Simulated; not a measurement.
# Zr7Pt10: a trial structure relaxed

Aim: relax Zr7Pt10 from this start, structure listed in a database for this formula (Cmce, No. 64), and see where it ends.

Program: an electronic-structure code. Level of theory: DFT PBE, scalar-relativistic, plane waves, PAW. These are calculated values, not measurements.

## (1) Starting point

Symmetry: Cmce, No. 64, orthorhombic system. The conventional cell has a = 13.225 Å, b = 9.659 Å, c = 9.647 Å, α = 90.00°, β = 90.00°, γ = 90.00°. Around Zr (site symmetry 2) lie 10 Pt at 2.87 to 2.97 Å. Zr (site symmetry 2/m) has 8 Pt at 2.79 to 2.80 Å as nearest neighbours. Around Zr (site symmetry 2) lie 8 Pt at 2.78 to 2.83 Å. Around Zr (site symmetry m) lie 7 Pt at 2.80 to 2.88 Å. Pt (site symmetry 1) is surrounded by 6 Zr at 2.78 to 2.96 Å and 4 Pt at 2.83 to 2.87 Å. Pt (site symmetry 1) has 6 Zr at 2.80 to 2.97 Å and 4 Pt at 2.82 to 2.86 Å as nearest neighbours. Around Pt (site symmetry m) lie 5 Pt at 2.82 to 2.94 Å and 5 Zr at 2.87 to 2.91 Å.

Structure file:

```xyz
34
Lattice="6.6126 -4.8293 0.0000 6.6126 4.8293 0.0000 0.0000 0.0000 9.6473" Properties=species:S:1:pos:R:3 pbc="T T T"
Zr    4.1054    0.0000    0.0000
Zr    9.1198    0.0000    0.0000
Zr    2.5072    0.0000    4.8236
Zr   10.7181    0.0000    4.8236
Zr    0.0000    0.0000    0.0000
Zr    6.6126    0.0000    4.8236
Zr    9.9189   -2.4051    2.4118
Zr    3.3063    2.4051    7.2355
Zr    9.9189    2.4051    7.2355
Zr    3.3063   -2.4051    2.4118
Zr    6.6126   -1.7537    1.7554
Zr    6.6126    1.7537    7.8919
Zr    6.6126   -3.0756    6.5790
Zr    6.6126    3.0756    3.0683
Pt    1.9307   -0.0177    2.0111
Pt   11.2945    0.0177    7.6361
Pt    4.6819    0.0177    6.8348
Pt    4.6819   -0.0177    2.8125
Pt    8.5433   -0.0177    2.8125
Pt    8.5433    0.0177    6.8348
Pt    1.9307    0.0177    7.6361
Pt   11.2945   -0.0177    2.0111
Pt    4.6810    2.8067    9.6360
Pt    8.5442   -2.8067    0.0113
Pt    8.5442    2.0227    4.8124
Pt    8.5442   -2.0227    4.8349
Pt    4.6810   -2.0227    4.8349
Pt    4.6810    2.0227    4.8124
Pt    4.6810   -2.8067    0.0113
Pt    8.5442    2.8067    9.6360
Pt    6.6126   -3.7888    3.7842
Pt    6.6126    3.7888    5.8631
Pt    6.6126   -1.0405    8.6078
Pt    6.6126    1.0405    1.0394
```

## (2) Probe: one point at the start

Input file input.yaml:

```yaml
crystal:
  lattice:
    - [6.61261876, -4.82932797, 0.0]
    - [6.61261876, 4.82932797, 0.0]
    - [0.0, 0.0, 9.64726683]
  atoms:
    - { symbol: Zr, position: [0.31042412, 0.31042412, 0.0] }
    - { symbol: Zr, position: [0.68957588, 0.68957588, 0.0] }
    - { symbol: Zr, position: [0.18957588, 0.18957588, 0.5] }
    - { symbol: Zr, position: [0.81042412, 0.81042412, 0.5] }
    - { symbol: Zr, position: [0.0, 0.0, 0.0] }
    - { symbol: Zr, position: [0.5, 0.5, 0.5] }
    - { symbol: Zr, position: [0.99901143, 0.50098857, 0.25] }
    - { symbol: Zr, position: [0.00098857, 0.49901143, 0.75] }
    - { symbol: Zr, position: [0.50098857, 0.99901143, 0.75] }
    - { symbol: Zr, position: [0.49901143, 0.00098857, 0.25] }
    - { symbol: Zr, position: [0.68157079, 0.31842921, 0.18195486] }
    - { symbol: Zr, position: [0.31842921, 0.68157079, 0.81804514] }
    - { symbol: Zr, position: [0.81842921, 0.18157079, 0.68195486] }
    - { symbol: Zr, position: [0.18157079, 0.81842921, 0.31804514] }
    - { symbol: Pt, position: [0.14781624, 0.14415565, 0.20846724] }
    - { symbol: Pt, position: [0.85218376, 0.85584435, 0.79153276] }
    - { symbol: Pt, position: [0.35218376, 0.35584435, 0.70846724] }
    - { symbol: Pt, position: [0.35584435, 0.35218376, 0.29153276] }
    - { symbol: Pt, position: [0.64781624, 0.64415565, 0.29153276] }
    - { symbol: Pt, position: [0.64415565, 0.64781624, 0.70846724] }
    - { symbol: Pt, position: [0.14415565, 0.14781624, 0.79153276] }
    - { symbol: Pt, position: [0.85584435, 0.85218376, 0.20846724] }
    - { symbol: Pt, position: [0.06335925, 0.64453194, 0.99883088] }
    - { symbol: Pt, position: [0.93664075, 0.35546806, 0.00116912] }
    - { symbol: Pt, position: [0.43664075, 0.85546806, 0.49883088] }
    - { symbol: Pt, position: [0.85546806, 0.43664075, 0.50116912] }
    - { symbol: Pt, position: [0.56335925, 0.14453194, 0.50116912] }
    - { symbol: Pt, position: [0.14453194, 0.56335925, 0.49883088] }
    - { symbol: Pt, position: [0.64453194, 0.06335925, 0.00116912] }
    - { symbol: Pt, position: [0.35546806, 0.93664075, 0.99883088] }
    - { symbol: Pt, position: [0.89226974, 0.10773026, 0.39225499] }
    - { symbol: Pt, position: [0.10773026, 0.89226974, 0.60774501] }
    - { symbol: Pt, position: [0.60773026, 0.39226974, 0.89225499] }
    - { symbol: Pt, position: [0.39226974, 0.60773026, 0.10774501] }
basis:
  ecutwfc: 420
kpoints:
  mp_grid: { grid: [4, 4, 2] }
hamiltonian:
  xc: pbe
scf:
  occupations: { method: gaussian, width: 0.1 }
  lower_state_search: "off"
output:
  forces: true
  stress: true
  eigenvalues: true
```

On the command line:

```console
$ dft run input.yaml --threads 8 --pin off --max-ram 20480MiB --backend cpu --events-out ev --progress --plain --runs-dir out
```

The program printed (excerpt; [...] marks lines left out):

```text
Warning: RAYON_NUM_THREADS=8 ignored (pool sized by the plan → 8); use --threads N
[...]
Pseudopotentials: kind: paw
Pseudopotential: Zr, paw, valence charge 12, recommended cutoff 420 eV (normal), Zr.paw
Pseudopotential: Pt, paw, valence charge 18, recommended cutoff 420 eV (normal), Pt.paw
Functional definition: PBE
[...]
Crystal: 34 atoms, lattice volume = 616.161 Å³
Basis set: ecut = 420 eV, 12015 PW (Γ), exchange–correlation on 120×120×144 points (8 copies of the dense FFT grid, shifted against one another)
Bands: 317, of which v1, the nominal top of the filled ones, is band 264 counted from 1 (263 counted from 0)
Symmetry: 8 space group operations
Space group: Cmce (ITA 64), of the structure as read, at distance tolerance 8.5e-5 Å
k-points: 14 of 32
[...]
SCF iter   1: F=—  HF=-309071.221906 eV  |F-HF|=—  |Δ(HF+E_count)|=         —  Δρ=5.43e-3  dr2=1.30e-1  ethr=1.77e-3  ⟨swp⟩=5.0  Hψ=12961  notcnv=0  defer=2
[...]
SCF iter   7: F=-309071.236122 eV  HF=-309071.236122 eV  |F-HF|=1.42e-8  |Δ(HF+E_count)|=   1.35e-8  Δρ=1.90e-6  dr2=3.44e-8  ethr=1.89e-11  ⟨swp⟩=8.0  Hψ=15228  notcnv=0
[...]
SCF converged after 7 iterations
Free energy (F): -309071.236122 eV
[...]
E sigma→0 (E₀):  -309071.172018 eV
Entropy (-TS):   -0.128208 eV (-3.771 meV/atom)
Fermi energy:    18.922748 eV
[...]
--- Forces (eV/Å), atoms counted from 1 ---
  atom   1  Zr    -0.02257818     0.00000000     0.00000000
  atom   2  Zr     0.02257818     0.00000000     0.00000000
  atom   3  Zr     0.02257818     0.00000000    -0.00000000
  atom   4  Zr    -0.02257818     0.00000000     0.00000000
  atom   5  Zr     0.00000000     0.00000000     0.00000000
  atom   6  Zr    -0.00000000     0.00000000     0.00000000
  atom   7  Zr     0.00000000    -0.04990165     0.00000000
  atom   8  Zr     0.00000000     0.04990165     0.00000000
[...]
--- Stress (GPa, compression-positive) ---
        2.611642       0.000000       0.000000
        0.000000       2.620632       0.000000
        0.000000       0.000000       2.639914
  P = ⅓ Tr σ = 2.6241 GPa (26.241 kbar)
--- Band table (eV; the first three rows and the last of 14) ---
[...]
```

Run time: 40 s. Hardware: 8 threads of Arm Neoverse V1, shared host; peak memory 7.3 GiB.

The probe gives pressure 2.6 GPa, largest force 0.13 eV/Å, gap on this mesh none (metal). The gap decides the next run's mesh: 6×6×4 points.

[end of part 1 of 2]
